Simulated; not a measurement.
# CoSn2: further runs on the relaxed cell

Aim: for CoSn2, relax it again with other functionals.

Program: an electronic-structure code. Level of theory: DFT PBE, scalar-relativistic, plane waves, PAW. These are calculated values, not measurements.

2 further runs of the same task are left out: 1 that didn't finish, 1 set aside as unsound or not needed.

## 1. The system as given

The structure is tetragonal, space group I4/mcm (No. 140). Conventional cell: a = 6.381 Å, b = 6.381 Å, c = 5.482 Å, α = 90.00°, β = 90.00°, γ = 90.00°. Co (site symmetry 422) has 2 Co at 2.74 Å and 8 Sn at 2.75 Å as nearest neighbours. Sn (site symmetry m2m) is surrounded by 4 Co at 2.75 Å and 3 Sn at 3.00 to 3.13 Å.

Coordinates:

```
Co Sn
1.0
    -3.19027    3.19027    2.74108
     3.19027   -3.19027    2.74108
     3.19027    3.19027   -2.74108
Co Sn
2 4
Direct
  0.25000 0.25000 0.00000
  0.75000 0.75000 0.00000
  0.66616 0.16616 0.83232
  0.16616 0.33384 0.50000
  0.33384 0.83384 0.16768
  0.83384 0.66616 0.50000
```

This cell was relaxed beforehand with the same method: volume 18.60 Å³/atom, gap on the mesh none (metal).

## 2. The cell under PBEsol

File input.yaml:

```yaml
crystal:
  lattice:
    - [-3.1902694327, 3.1902694327, 2.7410806458]
    - [3.1902694327, -3.1902694327, 2.7410806458]
    - [3.1902694327, 3.1902694327, -2.7410806458]
  atoms:
    - { symbol: Co, position: [0.25, 0.25, 0.0] }
    - { symbol: Co, position: [0.75, 0.75, 0.0] }
    - { symbol: Sn, position: [0.6661601449, 0.1661601449, 0.8323202897] }
    - { symbol: Sn, position: [0.1661601449, 0.3338398551, 0.5] }
    - { symbol: Sn, position: [0.3338398551, 0.8338398551, 0.1676797103] }
    - { symbol: Sn, position: [0.8338398551, 0.6661601449, 0.5] }
basis:
  ecutwfc: 420
kpoints:
  mp_grid: { grid: [8, 8, 8] }
hamiltonian:
  xc: pbesol
scf:
  occupations: { method: gaussian, width: 0.1 }
output:
  forces: true
  stress: true
  eigenvalues: true
  write_density: true
  write_potential: true
  elf: true
  volumetric_format: npy
relax:
  adjacent_minimum: "off"
  f_tol: 0.005
  max_steps: 50
  cell: { stress_tol: 0.05 }
```

The run is started by

```sh
$ dft run input.yaml --threads 1 --pin off --max-ram 2560MiB --backend cpu --events-out ev --progress --plain --runs-dir out
```

Log:

```text
Warning: RAYON_NUM_THREADS=1 ignored (pool sized by the plan → 1); use --threads N
Engine: dft, x86_64-unknown-linux-gnu
Pseudopotentials: kind: paw
Pseudopotential: Co, paw, valence charge 17, recommended cutoff 420 eV (normal), Co.paw
Pseudopotential: Sn, paw, valence charge 14, recommended cutoff 420 eV (normal), Sn.paw
Functional definition: PBEsol
  exchange = pbesol_x
  correlation = pbesol_c
Crystal: 6 atoms, lattice volume = 111.593 Å³
Basis set: ecut = 420 eV, 2185 PW (Γ), exchange–correlation on 72×72×72 points (8 copies of the dense FFT grid, shifted against one another)
Bands: 54, of which v1, the nominal top of the filled ones, is band 45 counted from 1 (44 counted from 0)
Symmetry: 16 space group operations
Space group: I4/mcm (ITA 140), of the structure as read, at distance tolerance 4.8e-5 Å
k-points: 59 of 512
Non-local potential: Co, projectors of the file, l = 0: 3, l = 1: 2, l = 2: 3, l = 3: 1
Non-local potential: Sn, projectors of the file, l = 0: 2, l = 1: 2, l = 2: 2, l = 3: 2
PAW form: soft (Blöchl's): semilocal exchange-correlation on the pseudo side does not see the compensation charge
PAW frozen core: Co, regenerated for the run's functional, and the local potential with it (the file was generated under x = pbe(κ = 0.804, μ = 0.2195149727645171), c = pbe(β = 0.06672455060314922))
PAW frozen core: Sn, regenerated for the run's functional, and the local potential with it (the file was generated under x = pbe(κ = 0.804, μ = 0.2195149727645171), c = pbe(β = 0.06672455060314922))
PAW one-centre angular grid: Co, 590 points (default); XC on 64 Gauss nodes
PAW one-centre angular grid: Sn, 590 points (default); XC on 64 Gauss nodes
Initial density: superposition of atomic densities (neutral atoms: chi_scale 0, normalization atom), corrected by the library's trained network
Initial wavefunctions: pseudopotential atomic-orbital guess
Functional: x = pbesol(κ = 0.804, μ = 0.12345679012345678), c = pbesol(β = 0.046)
SCF iter   1: F=—  HF=-33985.763394 eV  |F-HF|=—  |Δ(HF+E_count)|=         —  Δρ=8.94e-3  dr2=4.48e-2  ethr=1.77e-3  ⟨swp⟩=7.3  Hψ=12884  notcnv=0  defer=11
preconditioner: auto → Kerker (q_TF=auto, 2.632 Å⁻¹)  [metal: Δε(μ)=0.005 eV  Ē_g=16.018 eV  σ=0.100 eV  W_gap=0.03  n_scr=34 (ndim 8)  ℏωp=30.2 eV  f_vac=0.000  D(μ)=3.29/eV (n_scr^D=18)]
SCF iter   2: F=—  HF=-33985.756876 eV  |F-HF|=—  |Δ(HF+E_count)|=   6.52e-3  Δρ=3.09e-3  dr2=5.18e-3  ethr=4.98e-5  ⟨swp⟩=2.2  Hψ=4446  notcnv=0  defer=17
SCF iter   3: F=—  HF=-33985.756383 eV  |F-HF|=—  |Δ(HF+E_count)|=   4.93e-4  Δρ=4.95e-4  dr2=1.74e-4  ethr=5.75e-6  ⟨swp⟩=3.0  Hψ=5788  notcnv=0  defer=17
SCF iter   4: F=—  HF=-33985.756356 eV  |F-HF|=—  |Δ(HF+E_count)|=   2.63e-5  Δρ=1.31e-4  dr2=2.69e-5  ethr=1.93e-7  ⟨swp⟩=2.0  Hψ=3979  notcnv=0  defer=17
SCF iter   5: F=—  HF=-33985.756361 eV  |F-HF|=—  |Δ(HF+E_count)|=   4.59e-6  Δρ=7.46e-5  dr2=1.12e-5  ethr=2.99e-8  ⟨swp⟩=2.3  Hψ=5397  notcnv=0  defer=17
SCF iter   6: F=—  HF=-33985.756359 eV  |F-HF|=—  |Δ(HF+E_count)|=   1.57e-6  Δρ=1.57e-5  dr2=2.14e-7  ethr=1.24e-8  ⟨swp⟩=2.0  Hψ=3626  notcnv=0  defer=17
SCF iter   7: F=-33985.756359 eV  HF=-33985.756359 eV  |F-HF|=3.20e-8  |Δ(HF+E_count)|=   1.97e-8  Δρ=9.02e-6  dr2=5.65e-8  ethr=1.11e-10  ⟨swp⟩=13.2  Hψ=22697  notcnv=0
SCF 1 converged in 7 iterations: F = -33985.756359 eV  dr2 = 5.65e-8
relax step   1: F+E_penalty+E_count = -33985.75635927 eV  Δ(F+E_penalty+E_count) = +0.000e0 eV  max|allowed force component| = 4.124e-2 eV/Å  Δτ_max = 0.0000 Å  P = -5.038 GPa  Ω = 111.593 Å³  (7 SCF iters, dr2 threshold 1.00e-7 eV, accepted)
Crystal: 6 atoms, lattice volume = 99.994 Å³
Basis set: ecut = 420 eV, 1969 PW (Γ), exchange–correlation on 72×72×72 points (8 copies of the dense FFT grid, shifted against one another)
Initial density: handed on by an earlier stage of this run
Initial wavefunctions: those handed on with the density
iter 1 solved again at ethr=5.35e-4 eV; its pass at ethr=3.10e-3 eV (dr2=4.82e-1 eV) is discarded
SCF iter   1: F=—  HF=-33985.697961 eV  |F-HF|=—  |Δ(HF+E_count)|=         —  Δρ=1.71e-2  dr2=4.72e-1  ethr=5.35e-4  ⟨swp⟩=1.4  Hψ=17824  notcnv=0
preconditioner: auto → Kerker (q_TF=auto, 2.681 Å⁻¹)  [metal: Δε(μ)=0.021 eV  Ē_g=16.517 eV  σ=0.100 eV  W_gap=0.12  n_scr=34 (ndim 8)  ℏωp=31.9 eV  f_vac=0.000  D(μ)=3.30/eV (n_scr^D=18)]
SCF iter   2: F=—  HF=-33985.664344 eV  |F-HF|=—  |Δ(HF+E_count)|=   3.36e-2  Δρ=9.28e-3  dr2=1.81e-1  ethr=5.25e-4  ⟨swp⟩=1.9  Hψ=3367  notcnv=0
SCF iter   3: F=—  HF=-33985.635783 eV  |F-HF|=—  |Δ(HF+E_count)|=   2.86e-2  Δρ=2.00e-3  dr2=9.22e-3  ethr=2.01e-4  ⟨swp⟩=1.8  Hψ=3643  notcnv=0
SCF iter   4: F=—  HF=-33985.635265 eV  |F-HF|=—  |Δ(HF+E_count)|=   5.19e-4  Δρ=1.08e-3  dr2=9.09e-4  ethr=1.02e-5  ⟨swp⟩=1.9  Hψ=3940  notcnv=0
SCF iter   5: F=—  HF=-33985.635177 eV  |F-HF|=—  |Δ(HF+E_count)|=   8.76e-5  Δρ=3.23e-4  dr2=1.37e-4  ethr=1.01e-6  ⟨swp⟩=1.6  Hψ=3282  notcnv=0
SCF iter   6: F=—  HF=-33985.635183 eV  |F-HF|=—  |Δ(HF+E_count)|=   5.85e-6  Δρ=1.09e-4  dr2=2.06e-5  ethr=1.52e-7  ⟨swp⟩=1.3  Hψ=3197  notcnv=0
SCF iter   7: F=-33985.635179 eV  HF=-33985.635179 eV  |F-HF|=4.95e-7  |Δ(HF+E_count)|=   3.95e-6  Δρ=2.15e-5  dr2=5.54e-7  ethr=6.67e-10  ⟨swp⟩=10.6  Hψ=25201  notcnv=0
SCF 2 converged in 7 iterations: F = -33985.635179 eV  dr2 = 5.54e-7
relax step   2: F+E_penalty+E_count = -33985.63517851 eV  Δ(F+E_penalty+E_count) = +1.212e-1 eV  max|allowed force component| = 4.324e-1 eV/Å  Δτ_max = 0.0470 Å  P = +8.595 GPa  Ω = 99.994 Å³  energy of the carried Pulay correction = +6.374e-3 eV  (7 SCF iters, dr2 threshold 6.00e-7 eV, rejected (line search))
Crystal: 6 atoms, lattice volume = 107.057 Å³
Basis set: ecut = 420 eV, 2097 PW (Γ), exchange–correlation on 72×72×72 points (8 copies of the dense FFT grid, shifted against one another)
iter 1 solved again at ethr=2.20e-4 eV; its pass at ethr=3.10e-3 eV (dr2=1.98e-1 eV) is discarded
SCF iter   1: F=—  HF=-33985.869511 eV  |F-HF|=—  |Δ(HF+E_count)|=         —  Δρ=1.09e-2  dr2=2.03e-1  ethr=2.20e-4  ⟨swp⟩=1.3  Hψ=17081  notcnv=0
preconditioner: auto → Kerker (q_TF=auto, 2.651 Å⁻¹)  [metal: Δε(μ)=0.008 eV  Ē_g=16.300 eV  σ=0.100 eV  W_gap=0.04  n_scr=34 (ndim 8)  ℏωp=30.9 eV  f_vac=0.000  D(μ)=3.04/eV (n_scr^D=16)]
SCF iter   2: F=—  HF=-33985.855144 eV  |F-HF|=—  |Δ(HF+E_count)|=   1.44e-2  Δρ=6.09e-3  dr2=7.99e-2  ethr=2.20e-4  ⟨swp⟩=1.0  Hψ=3186  notcnv=0
SCF iter   3: F=—  HF=-33985.843023 eV  |F-HF|=—  |Δ(HF+E_count)|=   1.21e-2  Δρ=1.15e-3  dr2=3.50e-3  ethr=8.88e-5  ⟨swp⟩=1.4  Hψ=3266  notcnv=0
SCF iter   4: F=—  HF=-33985.842813 eV  |F-HF|=—  |Δ(HF+E_count)|=   2.10e-4  Δρ=6.22e-4  dr2=3.28e-4  ethr=3.88e-6  ⟨swp⟩=2.0  Hψ=3967  notcnv=0
SCF iter   5: F=—  HF=-33985.842784 eV  |F-HF|=—  |Δ(HF+E_count)|=   2.90e-5  Δρ=1.72e-4  dr2=4.34e-5  ethr=3.65e-7  ⟨swp⟩=1.3  Hψ=3215  notcnv=0
SCF iter   6: F=—  HF=-33985.842783 eV  |F-HF|=—  |Δ(HF+E_count)|=   4.02e-7  Δρ=4.34e-5  dr2=4.37e-6  ethr=4.82e-8  ⟨swp⟩=1.2  Hψ=3208  notcnv=0
SCF iter   7: F=—  HF=-33985.842781 eV  |F-HF|=—  |Δ(HF+E_count)|=   1.99e-6  Δρ=1.10e-5  dr2=1.97e-7  ethr=4.86e-9  ⟨swp⟩=2.0  Hψ=4158  notcnv=0
SCF iter   8: F=—  HF=-33985.842781 eV  |F-HF|=—  |Δ(HF+E_count)|=   1.03e-7  Δρ=5.16e-6  dr2=2.74e-8  ethr=2.18e-10  ⟨swp⟩=2.0  Hψ=5332  notcnv=0
SCF iter   9: F=—  HF=-33985.842781 eV  |F-HF|=—  |Δ(HF+E_count)|=   6.00e-9  Δρ=1.27e-6  dr2=1.86e-9  ethr=3.04e-11  ⟨swp⟩=2.4  Hψ=3874  notcnv=0
SCF iter  10: F=—  HF=-33985.842781 eV  |F-HF|=—  |Δ(HF+E_count)|=  2.33e-10  Δρ=3.68e-7  dr2=1.60e-10  ethr=2.07e-12  ⟨swp⟩=2.2  Hψ=5170  notcnv=0
SCF iter  11: F=-33985.842781 eV  HF=-33985.842781 eV  |F-HF|=1.46e-11  |Δ(HF+E_count)|=  2.91e-11  Δρ=5.96e-8  dr2=3.43e-12  ethr=1.00e-12  ⟨swp⟩=6.3  Hψ=14402  notcnv=0
SCF 3 converged in 11 iterations: F = -33985.842781 eV  dr2 = 3.43e-12
relax step   3: F+E_penalty+E_count = -33985.84278125 eV  Δ(F+E_penalty+E_count) = -8.642e-2 eV  max|allowed force component| = 8.883e-3 eV/Å  Δτ_max = 0.0035 Å  P = -0.685 GPa  Ω = 107.057 Å³  energy of the carried Pulay correction = +2.412e-3 eV  (11 SCF iters, accepted)
[... 12 lines left out ...]
relax step   4: F+E_penalty+E_count = -33985.84454412 eV  Δ(F+E_penalty+E_count) = -1.763e-3 eV  max|allowed force component| = 2.623e-3 eV/Å  Δτ_max = 0.0023 Å  P = +0.008 GPa  Ω = 106.416 Å³  energy of the carried Pulay correction = +2.761e-3 eV  (6 SCF iters, dr2 threshold 6.00e-7 eV, accepted)
Initial wavefunctions: pseudopotential atomic-orbital guess (no wavefunctions were taken with the density)
iter 1 solved again at ethr=4.18e-8 eV; its pass at ethr=3.10e-3 eV (dr2=3.77e-5 eV) is discarded
SCF iter   1: F=—  HF=-33985.841881 eV  |F-HF|=—  |Δ(HF+E_count)|=         —  Δρ=1.50e-4  dr2=3.68e-6  ethr=4.18e-8  ⟨swp⟩=3.5  Hψ=21809  notcnv=0
preconditioner: auto → Kerker (q_TF=auto, 2.653 Å⁻¹)  [metal: Δε(μ)=0.034 eV  Ē_g=16.279 eV  σ=0.100 eV  W_gap=0.19  n_scr=34 (ndim 8)  ℏωp=31.0 eV  f_vac=0.000  D(μ)=3.17/eV (n_scr^D=16)]
SCF iter   2: F=—  HF=-33985.841886 eV  |F-HF|=—  |Δ(HF+E_count)|=   5.04e-6  Δρ=7.68e-5  dr2=1.10e-6  ethr=4.09e-9  ⟨swp⟩=1.3  Hψ=3919  notcnv=0
SCF iter   3: F=—  HF=-33985.841886 eV  |F-HF|=—  |Δ(HF+E_count)|=   6.97e-8  Δρ=3.02e-6  dr2=1.19e-8  ethr=1.23e-9  ⟨swp⟩=2.0  Hψ=3304  notcnv=0
SCF iter   4: F=—  HF=-33985.841886 eV  |F-HF|=—  |Δ(HF+E_count)|=   4.96e-9  Δρ=2.34e-6  dr2=3.67e-9  ethr=1.33e-11  ⟨swp⟩=2.0  Hψ=5842  notcnv=0
SCF iter   5: F=—  HF=-33985.841886 eV  |F-HF|=—  |Δ(HF+E_count)|=  1.02e-10  Δρ=8.13e-7  dr2=3.40e-10  ethr=4.08e-12  ⟨swp⟩=2.0  Hψ=5762  notcnv=0
SCF iter   6: F=-33985.841886 eV  HF=-33985.841886 eV  |F-HF|=1.46e-11  |Δ(HF+E_count)|=  8.73e-11  Δρ=1.24e-7  dr2=2.79e-11  ethr=1.00e-12  ⟨swp⟩=7.1  Hψ=15183  notcnv=0
SCF 5 converged in 6 iterations: F = -33985.841886 eV  dr2 = 2.79e-11
relax step   5: F+E_penalty+E_count = -33985.84188572 eV  Δ(F+E_penalty+E_count) = +2.658e-3 eV  max|allowed force component| = 2.629e-3 eV/Å  Δτ_max = 0.0000 Å  P = +0.004 GPa  Ω = 106.416 Å³  stress off target by 1.95e-2 GPa  SCF on the basis re-selected at this cell (its energy is not comparable with the rows above)  (6 SCF iters)
basis re-selected at this cell: Δ(F+E_penalty+E_count) = +2.658e-3 eV, ΔP = -0.004 GPa vs the last step (what re-selecting the basis moved, of the pressure what is left beyond the Pulay correction that the steps carried, after the strain that the cell walked since its last selection, with what the two solves' SCF thresholds leave and, on support functions, any second-order correction that the steps lacked; it is no measure of the basis error at this ecutwfc). This SCF's stress stands 1.95e-2 GPa from its target on what of the cell is left free (relax.cell.stress_tol is 5.00e-2 GPa) and its largest allowed force component is 2.63e-3 eV/Å (relax.f_tol is 5.00e-3 eV/Å): within both
SCF converged after 6 iterations
Free energy (F): -33985.841886 eV
Harris-Foulkes:  -33985.841886 eV  (|F-HF|=1.46e-11)
Internal energy: -33985.826052 eV  (E = F + TS)
E sigma→0 (E₀):  -33985.833969 eV
Entropy (-TS):   -0.015834 eV (-2.639 meV/atom)
Fermi energy:    15.402950 eV
--- Per-component energies (eV) ---
  E_band       = -656.665912
  E_kinetic    = 1668.796659
  E_local      = -9755.707080  (includes V_loc(G=0)·N_el)
  E_nonlocal   = 803.164845
  E_hartree    = 4923.531575
  E_xc         = -1834.905730
  E_vxc        = -800.663022  (∫ρ·V_xc dr)
  E_paw        = -19241.243802  (= ΣΔE_a)
  E_vpaw       = -2419.320224  (= ΣTr[D̂ρ^β])
  E_aug_tail   = 0.000090  (compensation charges beyond the density's cutoff)
  E_ewald      = -10550.978805
  E_core_change = 1.516198  (= ΣΔE_core)
  E_smearing   = -0.015834  (= −TS)
  E_closure    = -0.000000  (closes the sum)
  Σ components = -33985.841886   (vs F -33985.841886, Δ=0.00e0)
--- Forces (eV/Å), atoms counted from 1 ---
  atom   1  Co     0.00000000     0.00000000     0.00000000
  atom   2  Co     0.00000000     0.00000000     0.00000000
  atom   3  Sn     0.00262866     0.00262866     0.00000000
  atom   4  Sn    -0.00262866     0.00262866     0.00000000
  atom   5  Sn    -0.00262866    -0.00262866     0.00000000
  atom   6  Sn     0.00262866    -0.00262866     0.00000000
  max |Σ_I F_I| component: 1.08e-16 eV/Å
--- Stress (GPa, compression-positive) ---
        0.016038       0.000000       0.000000
        0.000000       0.016038       0.000000
        0.000000       0.000000      -0.019504
  P = ⅓ Tr σ = 0.0042 GPa (0.042 kbar)
--- Band table (eV; the first three rows and the last of 59) ---
  k-point 0: bands = ["-78.7744", "-78.7678", "-42.2768", "-42.2344", "-42.2344", "-42.2272", "-42.2272", "-42.2006", "-6.1271", "-6.1010", "-6.0743", "-6.0728", "-6.0728", "-6.0704", "-6.0424", "-6.0387", "-6.0387", "-5.9883", "-5.9691", "-5.9138", "-5.9138", "-5.9078", "-5.8922", "-5.8922", "-5.8845", "-5.8305", "-5.8305", "-5.8264", "3.0583", "9.0629", "10.1347", "10.1347", "11.7379", "11.7379", "12.0896", "12.4160", "12.8365", "12.8365", "12.9177", "13.0803", "13.4438", "14.0597", "14.2559", "14.3253", "14.8147", "14.8147", "15.8365", "15.9137", "15.9137", "16.0735", "18.1177", "20.3690", "20.3690", "20.8693"]
  k-point 1: bands = ["-78.7744", "-78.7678", "-42.2768", "-42.2344", "-42.2344", "-42.2272", "-42.2272", "-42.2006", "-6.1367", "-6.1019", "-6.0949", "-6.0918", "-6.0679", "-6.0623", "-6.0391", "-6.0180", "-6.0173", "-5.9839", "-5.9702", "-5.9329", "-5.9190", "-5.8933", "-5.8932", "-5.8919", "-5.8773", "-5.8473", "-5.8328", "-5.8133", "3.1847", "8.6186", "9.7793", "10.1286", "11.3992", "11.8012", "12.2838", "12.4655", "12.5308", "12.9669", "12.9819", "13.4051", "13.4423", "14.2693", "14.3331", "14.7509", "14.7966", "14.8462", "15.8814", "16.1410", "16.2324", "16.3719", "18.2564", "19.1014", "19.2970", "22.2074"]
  k-point 2: bands = ["-78.7744", "-78.7678", "-42.2769", "-42.2345", "-42.2344", "-42.2272", "-42.2272", "-42.2006", "-6.1599", "-6.1185", "-6.1048", "-6.0775", "-6.0645", "-6.0607", "-6.0401", "-6.0189", "-5.9927", "-5.9650", "-5.9589", "-5.9518", "-5.9298", "-5.8957", "-5.8918", "-5.8810", "-5.8643", "-5.8621", "-5.8332", "-5.8084", "3.5625", "7.4834", "9.3424", "10.1075", "11.4911", "11.7786", "11.9271", "11.9807", "12.8044", "13.2140", "13.3793", "13.4430", "13.7470", "14.2703", "14.3654", "14.7551", "14.8118", "15.5216", "16.1553", "16.8547", "17.1239", "17.2208", "18.0900", "18.6375", "18.7622", "22.5129"]
  k-point 58: bands = ["-78.7744", "-78.7678", "-42.2770", "-42.2346", "-42.2346", "-42.2272", "-42.2272", "-42.2006", "-6.1644", "-6.1540", "-6.1447", "-6.0946", "-6.0329", "-6.0329", "-6.0207", "-6.0207", "-5.9842", "-5.9842", "-5.9778", "-5.9391", "-5.9140", "-5.8652", "-5.8630", "-5.8580", "-5.8580", "-5.8525", "-5.8525", "-5.8490", "6.6535", "6.6535", "6.9331", "8.0080", "8.8338", "9.3051", "12.4510", "12.4510", "13.1296", "13.4564", "13.7556", "14.2843", "14.5256", "14.7077", "14.7077", "15.6607", "15.6802", "17.0401", "18.1016", "18.1030", "18.1030", "18.3848", "18.3848", "20.8510", "21.6498", "21.6498"]
--- Relaxed structure (4 steps of the walk, 3 accepted, 1 SCFs on fresh bases) ---
  F+E_penalty+E_count = -33985.84188572 eV   max|allowed force component| = 2.629e-3 eV/Å   (the final SCF, on the basis selected at the relaxed cell)
  cell:  # Å, volume = 106.4157 Å³
    - [-3.1395513678636293, 3.1395513678636293, 2.699046966267855]
    - [3.1395513678636293, -3.1395513678636293, 2.699046966267855]
    - [3.1395513678636293, 3.1395513678636293, -2.699046966267855]
  atoms:
    - { symbol: Co, position: [0.25, 0.25, -3.3984658517318945e-20] }
    - { symbol: Co, position: [0.7500000000000001, 0.7500000000000001, -3.3984658517318963e-20] }
    - { symbol: Sn, position: [0.6662898108038602, 0.16628981080386013, 0.8325796216077204] }
    - { symbol: Sn, position: [0.16628981080386013, 0.3337101891961399, 0.5] }
    - { symbol: Sn, position: [0.3337101891961399, 0.8337101891961398, 0.16742037839227975] }
    - { symbol: Sn, position: [0.8337101891961398, 0.6662898108038601, 0.5] }
```

It took 58 s on 1 thread of Intel Xeon 6975P-C (Granite Rapids), shared host; peak memory 0.6 GiB.

Relaxation path:

| step | E - E(step 1) (eV/cell) | largest force component (eV/Å) | pressure (GPa) | volume (Å³) |
| --- | --- | --- | --- | --- |
| 1 | 0.0000 | 0.0412 | -5.04 | 111.59 |
| 2 | 0.1212 | 0.4324 | 8.59 | 99.99 |
| 3 | -0.0864 | 0.0089 | -0.69 | 107.06 |
| 4 | -0.0882 | 0.0026 | 0.01 | 106.42 |
| 5 | -0.0855 | 0.0026 | 0.00 | 106.42 |

Step 1 is the start. Step 5 repeats the geometry before it on a plane-wave basis chosen anew for that cell, so its energy need not be comparable with the rows above. Step 2 was tried and not accepted.

Lengths and angles in the start's conventional setting:

|  | before | after | change |
| --- | --- | --- | --- |
| a (Å) | 6.381 | 6.279 | -1.6 % |
| b (Å) | 6.381 | 6.279 | -1.6 % |
| c (Å) | 5.482 | 5.398 | -1.5 % |
| volume (Å³/atom) | 18.60 | 17.74 | -4.6 % |
| shortest distance (Å) | 2.741 | 2.699 | -1.5 % |
| space group (0.01 Å) | I4/mcm | I4/mcm | same |

Forces and stress were held to the start's 16 operations: a distortion of lower symmetry was not tested.

Axes a, b and c in the maps are those of this run's conventional cell (a, b, c = 6.279, 6.279, 5.398 Å).

Density in a lattice plane of the grid's cell (edges 6.28 and 6.28 Å, at 0.000 of the third edge), which holds Sn.

Ten even steps from ' ' (0.12 e/Å³) to '@' (14.83 e/Å³):
```
                                ..              
                            ..--==--..          
                            --##@@##::          
                            ::**%%**::          
    ..::::::..              ..::::::..          
    ::**%%**::                                  
    --##@@##::                                  
    ..--==--..                                  
        ..                                      
                                                
                                        ..      
                                    ..--==--..  
                                    ::##@@##--  
                                    ::**%%**::  
            ..::::::..              ..::::::..  
            ::**%%**::                          
            ::##@@##--                          
            ..--==--..                          
                ..                              
                                                
```
Columns run along the first of these edges and rows up along the second, over one cell in 24 and 20 even steps from the bottom left corner. Atoms in the plane (fractional): Sn at (0.17, 0.67), Sn at (0.33, 0.17), Sn at (0.83, 0.33), Sn at (0.67, 0.83).

ELF in the same plane.

Values, 12 rows by 12 columns:
```
0.32 0.35 0.35 0.26 0.23 0.40 0.39 0.24 0.09 0.24 0.35 0.35
0.38 0.35 0.29 0.25 0.16 0.23 0.32 0.09 0.00 0.08 0.29 0.35
0.31 0.24 0.08 0.26 0.25 0.26 0.31 0.24 0.08 0.25 0.25 0.26
0.32 0.09 0.00 0.08 0.29 0.35 0.38 0.35 0.29 0.25 0.16 0.23
0.39 0.24 0.09 0.24 0.35 0.35 0.32 0.35 0.35 0.26 0.23 0.40
0.61 0.39 0.32 0.31 0.38 0.32 0.33 0.32 0.38 0.31 0.32 0.39
0.39 0.40 0.23 0.26 0.35 0.35 0.32 0.35 0.35 0.24 0.09 0.24
0.32 0.23 0.16 0.25 0.29 0.35 0.38 0.35 0.29 0.08 0.00 0.09
0.31 0.26 0.25 0.25 0.08 0.24 0.31 0.26 0.25 0.26 0.08 0.24
0.38 0.35 0.29 0.08 0.00 0.09 0.32 0.23 0.16 0.25 0.29 0.35
0.32 0.35 0.35 0.24 0.09 0.24 0.39 0.40 0.23 0.26 0.35 0.35
0.33 0.32 0.38 0.31 0.32 0.39 0.61 0.39 0.32 0.31 0.38 0.32
```
Columns run along the first of these edges and rows up along the second, over one cell in 12 and 12 even steps from the bottom left corner. Atoms in the plane (fractional): Sn at (0.17, 0.67), Sn at (0.33, 0.17), Sn at (0.83, 0.33), Sn at (0.67, 0.83).

Both are smooth fields of the valence electrons: close to the nuclei they are not physical.

Maxima of ELF outside the ion cores: 0.61 on the Sn–Sn line, 1.5 Å from Sn.

(Continued in part 2 of 4.)
